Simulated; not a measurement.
# CdTe: response to strain

CdTe is deformed so: equal xy, yz and zx engineering shear strains of +1 %. What stress and forces result, by LAPW, PAW and all-electron datasets made for the crystal?

Method: DFT PBE, scalar-relativistic.

## Step 1: Starting point

It takes space group Cmcm (No. 63, orthorhombic). The conventional cell has a = 6.131 Å, b = 6.189 Å, c = 6.091 Å, α = 90.00°, β = 90.00°, γ = 90.00°. Cd (site symmetry m2m) is surrounded by 6 Te at 3.03 to 3.16 Å. Te (site symmetry m2m) has 6 Cd at 3.03 to 3.16 Å as nearest neighbours.

Coordinates:

```
CELL_PARAMETERS angstrom
3.06529 -3.09461 0.00000
3.06529 3.09461 0.00000
0.00000 0.00000 6.09065
ATOMIC_POSITIONS crystal
Cd 0.27703 0.72297 0.75000
Cd 0.72297 0.27703 0.25000
Te 0.76614 0.23386 0.75000
Te 0.23386 0.76614 0.25000
```

Atoms are numbered in the order of the input: Cd1, Cd2, Te3, Te4.

## Step 2: The deformed structure

Space group Cmcm before, P-1 after.

## Step 3: All-electron LAPW

Input file input.yaml:

```yaml
crystal:
  lattice:
    - [3.049817955, -3.079282545, -0.00014659]
    - [3.080764045, 3.109935455, 0.0307995]
    - [0.03045326, 0.03045326, 6.090652]
  atoms:
    - { symbol: Cd, position: [0.27703, 0.72297, 0.75] }
    - { symbol: Cd, position: [0.72297, 0.27703, 0.25] }
    - { symbol: Te, position: [0.766137, 0.233863, 0.75] }
    - { symbol: Te, position: [0.233863, 0.766137, 0.25] }
kpoints:
  mp_grid: { grid: [9, 9, 6] }
  band_path:
    path:
      - [0.0, 0.0, 0.0]
      - [0.5, 0.0, 0.0]
      - [0.0, 0.0, -0.5]
      - [0.0, 0.0, 0.0]
      - [0.0, 0.5, 0.0]
      - [-0.5, 0.5, 0.5]
      - [0.0, 0.0, 0.0]
      - [0.0, 0.5, 0.5]
      - [-0.5, 0.5, 0.0]
    npoints: 5
scf:
  occupations: { method: fermi_dirac, width: 0.05 }
hamiltonian:
  xc: pbe
  pseudopotentials: { kind: all_electron, lapw: { basis_error: 0.001 } }
output:
  forces: true
  stress: true
  eigenvalues: true
```

On the command line:

```sh
$ dft run input.yaml --threads 1 --pin off --max-ram 4096MiB --backend cpu --events-out ev --progress --plain --runs-dir out
```

Output:

```text
LAPW: plane waves up to 7.400 Å⁻¹, error target 1.0e-3 eV per atom; small_component_spin mean_spin; Cd in spheres of 1.533 Å, 20 of its electrons in bands, Dirac shells []; Te in spheres of 1.494 Å, 24 of its electrons in bands, Dirac shells []
Engine: dft
Pseudopotentials: kind: all_electron
Pseudopotential: Cd, LAPW, valence charge 20, Koelling and Harmon's equation, gaussian nucleus
Pseudopotential: Te, LAPW, valence charge 24, Koelling and Harmon's equation, gaussian nucleus
Functional definition: PBE
  parameter kappa = 0.804
  parameter beta = 0.06672455060314922
  exchange = pbe_x(kappa = kappa, mu = beta*pi^2/3)
  correlation = pbe_c(beta = beta)
Crystal: 4 atoms, lattice volume = 115.542 Å³
Basis set: ecut = 208.63971914649917 eV, 797 PW (Γ), exchange–correlation at level 2
Bands: 53, of which v1, the nominal top of the filled ones, is band 44 counted from 1 (43 counted from 0)
Symmetry: 2 space group operations
Space group: P-1 (ITA 2), of the structure as read, at distance tolerance 4.9e-5 Å
k-points: 244 of 486
Non-local potential: Cd, projectors of the file, none
Non-local potential: Te, projectors of the file, none
Initial density: superposition of atomic densities (chi_scale 0.1, normalization cell, long waves kept (reshape's long-wave potential 0.00 eV rms))
Initial wavefunctions: plane waves of lowest kinetic energy (no species holds an atomic orbital)
Functional: x = pbe(κ = 0.804, μ = 0.2195149727645171), c = pbe(β = 0.06672455060314922)
iter 1 solved again at ethr=1.37e-3 eV; its pass at ethr=1.00e-1 eV (dr2=1.21e0 eV) is discarded
SCF iter   1: F=—  HF=-674241.271173 eV  |F-HF|=—  |Δ(HF+E_count)|=         —  Δρ=2.10e-2  dr2=1.21e0  ethr=1.37e-3  ⟨swp⟩=2.0  Hψ=81766  notcnv=0
preconditioner: auto → LDOS  [metal: Δε(μ)=0.014 eV  Ē_g=11.182 eV  σ=0.050 eV  W_gap=0.07  n_scr=36 (ndim 8)  ℏωp=20.7 eV  f_vac=0.042  D(μ)=1.06/eV (n_scr^D=2)  β→1.0]
SCF iter   2: F=—  HF=-674240.897132 eV  |F-HF|=—  |Δ(HF+E_count)|=   3.74e-1  Δρ=7.43e-3  dr2=1.57e-1  ethr=1.37e-3  ⟨swp⟩=3.0  Hψ=40511  notcnv=0
iter 3 solved again at ethr=5.68e-7 eV; its pass at ethr=1.78e-4 eV (dr2=5.00e-4 eV) is discarded
SCF iter   3: F=—  HF=-674240.754114 eV  |F-HF|=—  |Δ(HF+E_count)|=   1.43e-1  Δρ=7.82e-4  dr2=5.04e-4  ethr=5.68e-7  ⟨swp⟩=2.8  Hψ=66817  notcnv=0
SCF iter   4: F=—  HF=-674240.744125 eV  |F-HF|=—  |Δ(HF+E_count)|=   9.99e-3  Δρ=4.63e-4  dr2=1.27e-4  ethr=5.68e-7  ⟨swp⟩=3.0  Hψ=41123  notcnv=0
SCF iter   5: F=—  HF=-674240.744291 eV  |F-HF|=—  |Δ(HF+E_count)|=   1.66e-4  Δρ=1.13e-4  dr2=1.01e-5  ethr=1.45e-7  ⟨swp⟩=3.0  Hψ=39454  notcnv=0
SCF iter   6: F=—  HF=-674240.744280 eV  |F-HF|=—  |Δ(HF+E_count)|=   1.08e-5  Δρ=3.95e-5  dr2=8.37e-7  ethr=1.15e-8  ⟨swp⟩=3.0  Hψ=39135  notcnv=0
SCF iter   7: F=-674240.744283 eV  HF=-674240.744283 eV  |F-HF|=5.70e-8  |Δ(HF+E_count)|=   2.65e-6  Δρ=7.81e-6  dr2=6.72e-8  ethr=9.51e-10  ⟨swp⟩=3.0  Hψ=39630  notcnv=0
SCF 1 converged in 7 iterations: F = -674240.744283 eV  dr2 = 6.72e-8
NSCF: frozen V_eff on 41 k-points
SCF converged after 7 iterations
Free energy (F): -674240.744283 eV
Harris-Foulkes:  -674240.744283 eV  (|F-HF|=5.70e-8)
Internal energy: -674240.727055 eV  (E = F + TS)
E sigma→0 (E₀):  -674240.735669 eV
Entropy (-TS):   -0.017228 eV (-4.307 meV/atom)
Fermi energy:    11.397729 eV
--- Per-component energies (eV) ---
  E_band       = -3062.825998
  E_kinetic    = 709461.803947
  E_xc         = -18001.657507
  E_electrostatic = -1365700.873495  (all electrons and nuclei)
  E_smearing   = -0.017228  (= −TS)
  E_closure    = 0.000000  (closes the sum)
  E_atoms      = -674231.864788  (free atoms, spherical and without spin; not in F)
  Σ components = -674240.744283   (vs F -674240.744283, Δ=0.00e0)
  Basis errors (estimates in eV, not in F): energy 3.6e-4 per atom: plane waves 3.4e-4 (1.8e-4 summed), levels above the bands 3.8e-66, relativity 4.5e-8, radial functions 1.6e-5, core shells 2.6e-8; eigenvalues (radial functions only) 2.3e-6; not estimated: angular momenta, meshes, grids; target (lapw.basis_error) 1.0e-3; muffin-tin radii Cd 1.533 Å, Te 1.494 Å
--- Forces (eV/Å), atoms counted from 1 ---
  atom   1  Cd     0.00156451     0.04011375    -0.00049862
  atom   2  Cd    -0.00156451    -0.04011375     0.00049862
  atom   3  Te    -0.00202981     0.03620429     0.00357544
  atom   4  Te     0.00202981    -0.03620429    -0.00357544
  max |Σ_I F_I| component: 0.00e0 eV/Å
--- Stress (GPa, compression-positive) ---
       -0.351408      -0.140295      -0.150179
       -0.140295      -0.402333      -0.156670
       -0.150179      -0.156670       0.000688
  P = ⅓ Tr σ = -0.2510 GPa (-2.510 kbar)
--- Band table (eV; the first three rows and the last of 244) ---
  k-point 0: bands = ["-147.3750", "-147.3750", "-97.4139", "-97.4139", "-97.4135", "-97.4135", "-97.4106", "-97.4106", "-90.8853", "-90.8853", "-51.9481", "-51.9480", "-51.9475", "-51.9473", "-51.9457", "-51.9455", "-24.7466", "-24.7464", "-24.7422", "-24.7420", "-24.7417", "-24.7402", "-24.7395", "-24.7391", "-24.7390", "-24.7371", "-0.0712", "0.7440", "3.1403", "3.1543", "3.1691", "3.1904", "3.1977", "3.2003", "3.2068", "3.3095", "3.3122", "3.9447", "7.4473", "9.3401", "9.4475", "10.1415", "10.8983", "11.0089", "11.0725", "11.6866", "15.7002", "18.3313", "18.5372", "18.6180", "19.0049", "19.1456", "19.2746"]
  k-point 1: bands = ["-147.3750", "-147.3750", "-97.4139", "-97.4139", "-97.4135", "-97.4135", "-97.4106", "-97.4106", "-90.8853", "-90.8853", "-51.9481", "-51.9480", "-51.9475", "-51.9473", "-51.9457", "-51.9455", "-24.7465", "-24.7464", "-24.7422", "-24.7418", "-24.7418", "-24.7403", "-24.7394", "-24.7391", "-24.7389", "-24.7372", "0.0012", "0.7227", "3.1351", "3.1427", "3.1665", "3.1898", "3.1945", "3.2049", "3.2112", "3.3007", "3.3045", "3.7401", "7.6513", "9.4349", "9.5420", "10.1087", "10.4872", "10.8161", "10.9501", "12.7850", "15.7890", "17.8465", "17.9365", "18.1907", "18.3771", "19.5519", "19.7381"]
  k-point 2: bands = ["-147.3750", "-147.3750", "-97.4139", "-97.4139", "-97.4135", "-97.4135", "-97.4106", "-97.4106", "-90.8853", "-90.8853", "-51.9481", "-51.9481", "-51.9475", "-51.9474", "-51.9457", "-51.9456", "-24.7464", "-24.7463", "-24.7421", "-24.7418", "-24.7415", "-24.7406", "-24.7394", "-24.7391", "-24.7385", "-24.7376", "0.1956", "0.6322", "3.0999", "3.1507", "3.1716", "3.1810", "3.1862", "3.2233", "3.2264", "3.2781", "3.2819", "3.3740", "8.0677", "9.2254", "9.7016", "9.8099", "10.4897", "10.5949", "11.5675", "13.9236", "16.0574", "16.2717", "17.1470", "18.0742", "18.4367", "19.1211", "19.2668"]
  k-point 243: bands = ["-147.3750", "-147.3750", "-97.4139", "-97.4139", "-97.4135", "-97.4135", "-97.4106", "-97.4106", "-90.8853", "-90.8853", "-51.9482", "-51.9482", "-51.9475", "-51.9474", "-51.9456", "-51.9456", "-24.7463", "-24.7460", "-24.7422", "-24.7418", "-24.7416", "-24.7407", "-24.7386", "-24.7382", "-24.7381", "-24.7377", "0.7203", "0.8896", "3.0644", "3.0783", "3.1500", "3.1633", "3.1787", "3.2051", "3.2518", "3.2842", "3.2995", "3.3983", "6.9535", "7.2763", "9.4271", "10.0031", "10.4763", "10.8339", "13.6888", "13.8456", "15.1830", "15.5185", "16.8999", "17.4639", "17.6936", "18.3747", "19.4692"]
```

Run time: 3 min. Hardware: 1 thread of Intel Xeon 6975P-C (Granite Rapids), shared host; peak memory 1.8 GiB.

Read from it: pressure -0.25 GPa; no gap; largest force 0.040 eV/Å.

## Step 4: PAW with frozen cores

Input file input.yaml:

```yaml
crystal:
  lattice:
    - [3.049817955, -3.079282545, -0.00014659]
    - [3.080764045, 3.109935455, 0.0307995]
    - [0.03045326, 0.03045326, 6.090652]
  atoms:
    - { symbol: Cd, position: [0.27703, 0.72297, 0.75] }
    - { symbol: Cd, position: [0.72297, 0.27703, 0.25] }
    - { symbol: Te, position: [0.766137, 0.233863, 0.75] }
    - { symbol: Te, position: [0.233863, 0.766137, 0.25] }
kpoints:
  mp_grid: { grid: [9, 9, 6] }
scf:
  occupations: { method: fermi_dirac, width: 0.05 }
hamiltonian:
  xc: pbe
  pseudopotentials: { kind: paw }
output:
  forces: true
  stress: true
  eigenvalues: true
  efg: { contact_densities: true }
```

On the command line:

```sh
$ dft run input.yaml --threads 1 --pin off --max-ram 4096MiB --backend cpu --events-out ev --progress --plain --runs-dir out
```

Output:

```text
Cd, Te: output.efg is read without spin–orbit coupling, which moves field gradients at and beside such atoms by some per cent and up to a factor of two; PAW files take it under magnetization.noncollinear and magnetization.spin_orbit
[... 1 set-up line as earlier in the session ...]
Pseudopotentials: kind: paw
Pseudopotential: Cd, paw, valence charge 20, recommended cutoff 420 eV (normal)
Pseudopotential: Te, paw, valence charge 16, recommended cutoff 420 eV (normal)
[... 5 set-up lines as earlier in the session ...]
Crystal: 4 atoms, lattice volume = 115.542 Å³
Basis set: ecut = 420 eV, 2269 PW (Γ), exchange–correlation on 60×60×90 points (8 copies of the dense FFT grid, shifted against one another)
Bands: 44, of which v1, the nominal top of the filled ones, is band 36 counted from 1 (35 counted from 0)
[... 2 set-up lines as earlier in the session ...]
k-points: 244 of 486
Non-local potential: Cd, projectors of the file, l = 0: 3, l = 1: 2, l = 2: 2, l = 3: 1
Non-local potential: Te, projectors of the file, l = 0: 2, l = 1: 2, l = 2: 2, l = 3: 2
PAW form: soft (Blöchl's): semilocal exchange-correlation on the pseudo side does not see the compensation charge
PAW one-centre angular grid: Cd, 590 points (default); XC on 64 Gauss nodes
PAW one-centre angular grid: Te, 590 points (default); XC on 64 Gauss nodes
Initial density: superposition of atomic densities (neutral atoms: chi_scale 0, normalization atom), corrected by the library's trained network
Initial wavefunctions: pseudopotential atomic-orbital guess
[... 1 set-up line as earlier in the session ...]
SCF iter   1: F=—  HF=-30469.950177 eV  |F-HF|=—  |Δ(HF+E_count)|=         —  Δρ=1.26e-3  dr2=3.70e-3  ethr=1.77e-3  ⟨swp⟩=7.3  Hψ=42520  notcnv=0  defer=147
preconditioner: auto → LDOS  [metal: Δε(μ)=0.002 eV  Ē_g=11.310 eV  σ=0.050 eV  W_gap=0.01  n_scr=30 (ndim 8)  ℏωp=20.7 eV  f_vac=0.029  D(μ)=2.12/eV (n_scr^D=14)  β→1.0]
SCF iter   2: F=—  HF=-30469.949781 eV  |F-HF|=—  |Δ(HF+E_count)|=   3.97e-4  Δρ=3.69e-4  dr2=1.14e-4  ethr=5.13e-6  ⟨swp⟩=2.4  Hψ=17896  notcnv=0  defer=404
SCF iter   3: F=—  HF=-30469.949842 eV  |F-HF|=—  |Δ(HF+E_count)|=   6.14e-5  Δρ=2.43e-4  dr2=5.93e-5  ethr=1.58e-7  ⟨swp⟩=2.0  Hψ=18958  notcnv=0  defer=404
SCF iter   4: F=—  HF=-30469.949781 eV  |F-HF|=—  |Δ(HF+E_count)|=   6.10e-5  Δρ=4.88e-5  dr2=1.63e-6  ethr=8.24e-8  ⟨swp⟩=2.0  Hψ=18456  notcnv=0  defer=404
iter 5 did not close the SCF: its close was put off for the readings that it lacked (scf_convergence_deferred on its scf_iter line)
SCF iter   5: F=-30469.949782 eV  HF=-30469.949782 eV  |F-HF|=3.18e-8  |Δ(HF+E_count)|=   1.27e-6  Δρ=8.09e-6  dr2=4.90e-8  ethr=2.26e-9  ⟨swp⟩=2.0  Hψ=18973  notcnv=0  defer=404
SCF iter   6: F=-30469.949782 eV  HF=-30469.949782 eV  |F-HF|=1.94e-9  |Δ(HF+E_count)|=   5.28e-8  Δρ=2.74e-6  dr2=7.38e-9  ethr=6.81e-11  ⟨swp⟩=8.5  Hψ=51949  notcnv=0
SCF 1 converged in 6 iterations: F = -30469.949782 eV  dr2 = 7.38e-9
SCF converged after 6 iterations
Free energy (F): -30469.949782 eV
Harris-Foulkes:  -30469.949782 eV  (|F-HF|=1.94e-9)
Internal energy: -30469.932555 eV  (E = F + TS)
E sigma→0 (E₀):  -30469.941168 eV
Entropy (-TS):   -0.017228 eV (-4.307 meV/atom)
Fermi energy:    9.792199 eV
--- Per-component energies (eV) ---
  E_band       = -1419.851935
  E_kinetic    = 1369.400568
  E_local      = -9253.122468  (includes V_loc(G=0)·N_el)
  E_nonlocal   = -553.146268
  E_hartree    = 4754.789531
  E_xc         = -601.033934
  E_vxc        = -650.207149  (∫ρ·V_xc dr)
  E_paw        = -17492.334848  (= ΣΔE_a)
  E_vpaw       = -1842.355951  (= ΣTr[D̂ρ^β])
  E_aug_tail   = -0.000346  (compensation charges beyond the density's cutoff)
  E_ewald      = -8694.484790
  E_smearing   = -0.017228  (= −TS)
  E_closure    = 0.000000  (closes the sum)
  Σ components = -30469.949782   (vs F -30469.949782, Δ=0.00e0)
--- Forces (eV/Å), atoms counted from 1 ---
  atom   1  Cd     0.00156271     0.04014797    -0.00040714
  atom   2  Cd    -0.00156271    -0.04014797     0.00040714
  atom   3  Te    -0.00203479     0.03617919     0.00366240
  atom   4  Te     0.00203479    -0.03617919    -0.00366240
  max |Σ_I F_I| component: 0.00e0 eV/Å
--- Stress (GPa, compression-positive) ---
       -0.361744      -0.140374      -0.150296
       -0.140374      -0.412633      -0.156834
       -0.150296      -0.156834      -0.009694
  P = ⅓ Tr σ = -0.2614 GPa (-2.614 kbar)
--- PAW observables at the nuclei: V_zz in 10²¹ V/m², potentials from the cell's mean, atoms counted from 1 ---
  atom   1  Cd V_zz =    +0.510040   η = 0.9630   by run symmetry: allowed
            electrostatic potential = -7706.720270 V   contact ρ = 1035917.387548 e/Å³
  atom   2  Cd V_zz =    +0.510040   η = 0.9630   by run symmetry: allowed
            electrostatic potential = -7706.720270 V   contact ρ = 1035917.387548 e/Å³
  atom   3  Te V_zz =    -1.016475   η = 0.4035   by run symmetry: allowed
            electrostatic potential = -8648.887181 V   contact ρ = 1468737.332252 e/Å³
  atom   4  Te V_zz =    -1.016475   η = 0.4035   by run symmetry: allowed
            electrostatic potential = -8648.887181 V   contact ρ = 1468737.332252 e/Å³
--- Band table (eV; the first three rows and the last of 244) ---
  k-point 0: bands = ["-92.4840", "-92.4840", "-53.5483", "-53.5482", "-53.5477", "-53.5474", "-53.5457", "-53.5455", "-26.3534", "-26.3531", "-26.3489", "-26.3485", "-26.3481", "-26.3471", "-26.3460", "-26.3456", "-26.3455", "-26.3436", "-1.6769", "-0.8615", "1.5374", "1.5512", "1.5660", "1.5876", "1.5949", "1.5974", "1.6037", "1.7067", "1.7094", "2.3412", "5.8414", "7.7344", "7.8418", "8.5363", "9.2928", "9.4033", "9.4671", "10.0811", "14.0957", "16.7269", "16.9330", "17.0140", "17.3944", "17.5351"]
  k-point 1: bands = ["-92.4840", "-92.4840", "-53.5483", "-53.5482", "-53.5476", "-53.5475", "-53.5457", "-53.5455", "-26.3533", "-26.3531", "-26.3487", "-26.3485", "-26.3481", "-26.3472", "-26.3460", "-26.3456", "-26.3454", "-26.3438", "-1.6046", "-0.8828", "1.5320", "1.5398", "1.5635", "1.5869", "1.5916", "1.6021", "1.6083", "1.6979", "1.7017", "2.1366", "6.0455", "7.8292", "7.9363", "8.5033", "8.8820", "9.2105", "9.3447", "11.1793", "14.1846", "16.2381", "16.3322", "16.5845", "16.7709", "17.9428"]
  k-point 2: bands = ["-92.4840", "-92.4840", "-53.5483", "-53.5482", "-53.5476", "-53.5475", "-53.5457", "-53.5456", "-26.3532", "-26.3531", "-26.3485", "-26.3483", "-26.3482", "-26.3475", "-26.3459", "-26.3457", "-26.3451", "-26.3441", "-1.4102", "-0.9735", "1.4967", "1.5478", "1.5686", "1.5782", "1.5832", "1.6205", "1.6235", "1.6753", "1.6791", "1.7705", "6.4622", "7.6201", "8.0960", "8.2043", "8.8841", "8.9894", "9.9621", "12.3179", "14.4531", "14.6639", "15.5428", "16.4667", "16.8295", "17.5119"]
  k-point 243: bands = ["-92.4840", "-92.4840", "-53.5484", "-53.5484", "-53.5476", "-53.5475", "-53.5456", "-53.5456", "-26.3531", "-26.3527", "-26.3487", "-26.3483", "-26.3482", "-26.3475", "-26.3451", "-26.3448", "-26.3447", "-26.3443", "-0.8854", "-0.7160", "1.4611", "1.4751", "1.5468", "1.5604", "1.5758", "1.6022", "1.6490", "1.6815", "1.6965", "1.7950", "5.3480", "5.6708", "7.8214", "8.3975", "8.8707", "9.2284", "12.0831", "12.2396", "13.5764", "13.9121", "15.2925", "15.8565", "16.0872", "16.7686"]
```

Run time: 41 s. Hardware: 1 thread of Intel Xeon 6975P-C (Granite Rapids), shared host; peak memory 0.99 GiB.

Read from it: pressure -0.26 GPa; no gap; largest force 0.040 eV/Å; Vzz Cd1 0.51 (η = 0.96), Te3 -1.02 (η = 0.40) (10²¹ V/m²).

[end of part 1 of 2]
